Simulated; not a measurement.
**O (P4/mmm): equation of state with a fit in Python**

Where is the equilibrium volume of O (P4/mmm), and how stiff is it? Aim: an equation of state with a fit, for O (P4/mmm), run from a script.

Program: the Python package of the program. Level of theory: DFT r2SCAN, plane waves, norm-conserving potentials. These are calculated values, not measurements.

## Step 1: Starting point

It takes space group P4/mmm (No. 123, tetragonal). Conventional cell: a = 1.776 Å, b = 1.776 Å, c = 3.053 Å, α = 90.00°, β = 90.00°, γ = 90.00°. O (site symmetry 4/mmm) is surrounded by 4 O at 1.78 Å.

No structure file is read: the coordinates are typed or built in the script.

## Step 2: The code

Input file eos_o.py:

```python
'''Energy against volume for O, with a fit.'''

import dft
from ase.eos import EquationOfState
from ase.units import GPa
import numpy as np

VECTORS = np.array([
    [1.775591, 0.0, 0.0],
    [0.0, 1.775591, 0.0],
    [0.0, 0.0, 3.053051],
])
SITES = [
    ('O', (0.0, 0.0, 0.0)),
]


def crystal_on(cell):
    crystal = dft.Crystal(lattice=dft.Lattice.of(cell))
    for symbol, position in SITES:
        crystal = crystal.atom(symbol, position)
    return crystal

# scale the volume, keep shape and fractions
volumes, energies, pressures = [], [], []
for scale in np.linspace(0.88, 1.12, 7):
    cell = VECTORS * scale ** (1 / 3)
    job = (
        crystal_on(cell).calculation()
        .functional('r2SCAN')
        .pseudopotentials('nc')
        .occupations(dft.OccupationsMethod.FERMI_DIRAC, width=0.2)
        .kpoints(13, 13, 8)
        .stress()  # GPa
    )
    data = job.run(threads=1, backend='cpu').report
    volumes.append(abs(np.linalg.det(cell)) / len(SITES))
    energies.append(data['free_energy_ev'] / len(SITES))
    pressures.append(np.trace(data['stress_gpa']) / 3)
    print(f'V = {volumes[-1]:8.4f} A^3/atom  F = {energies[-1]:.5f} eV/atom  P = {pressures[-1]:8.3f} GPa')

eos = EquationOfState(volumes, energies, eos='murnaghan')
v0, e0, bulk = eos.fit()
print(f'V0 = {v0:.4f} A^3/atom, E0 = {e0:.5f} eV/atom, B = {bulk / GPa:.1f} GPa')
eos.plot('eos.png')
```

## Step 3: Running it

Started as:

```bash
python eos_o.py
```

Output:

```text
DeckWarning: basis.ecutwfc = 1290 eV, auto-derived from the records' recommended cutoffs: set by O (normal level)
V =   8.4704 A^3/atom  F = -456.97532 eV/atom  P =   22.835 GPa
V =   8.8554 A^3/atom  F = -457.01860 eV/atom  P =   13.508 GPa
V =   9.2404 A^3/atom  F = -457.04164 eV/atom  P =    5.924 GPa
V =   9.6254 A^3/atom  F = -457.04820 eV/atom  P =   -0.252 GPa
V =  10.0104 A^3/atom  F = -457.04135 eV/atom  P =   -5.277 GPa
V =  10.3955 A^3/atom  F = -457.02360 eV/atom  P =   -9.353 GPa
V =  10.7805 A^3/atom  F = -456.99703 eV/atom  P =  -12.648 GPa
V0 = 9.6086 A^3/atom, E0 = -457.04816 eV/atom, B = 139.0 GPa
```

(Warnings from the package without file and line.)

Run time: 44 s. Hardware: 1 thread of Arm Neoverse V1, shared host; peak memory 0.44 GiB.

## Step 4: What each run gave

One row for each of the 7 runs:

| run | volume (Å³/atom) | energy from run 4 (meV/atom) | pressure (GPa) | SCF cycles | CPU time (s) |
| --- | --- | --- | --- | --- | --- |
| 1 | 8.470 | 72.88 | 22.84 | 6 | 4.6 |
| 2 | 8.855 | 29.60 | 13.51 | 6 | 5.8 |
| 3 | 9.240 | 6.56 | 5.92 | 6 | 5.9 |
| 4 | 9.625 | 0.00 | -0.25 | 6 | 6 |
| 5 | 10.010 | 6.85 | -5.28 | 6 | 6.5 |
| 6 | 10.395 | 24.60 | -9.35 | 6 | 6.5 |
| 7 | 10.780 | 51.17 | -12.65 | 6 | 6.7 |

Energies are free energies F = E - TS of the smeared occupations. 

## Step 5: Outcome

| quantity | value |
| --- | --- |
| runs compared | 7 |
| range of energy | 72.88 meV/atom |
| lowest point, volume (Å³/atom) | 9.625 |
| equilibrium volume (fit) | 9.61 Å³/atom |
| bulk modulus (fit) | 140 GPa |

A third-order Birch-Murnaghan fit through the 7 points (the script's own form differs a little) has its minimum at 9.61 Å³ an atom, 0.2 % below the typed cell, with a bulk modulus of 140 GPa and dB/dP = 4.1. From that minimum the energy rises by 72.9 meV an atom on the compressed side and 51.2 meV on the expanded side. What to keep in mind:
- Shape and fractional positions are held along the curve, so the bulk modulus is an upper value where they are free to relax, by a factor of two or more in layered or hydrogen-bonded cells.
- Such functionals run on norm-conserving files made under PBE, which can move pressures by some GPa.
- The mesh is modest for a metal, so energies can be off by several to tens of meV an atom and pressures by half a GPa or more; differences at equal mesh fare better.
- A Fermi-Dirac width this large means warm electrons, whose thermal share enters the free energy.
- No spin polarisation was allowed.
- Pressure is positive in compression.
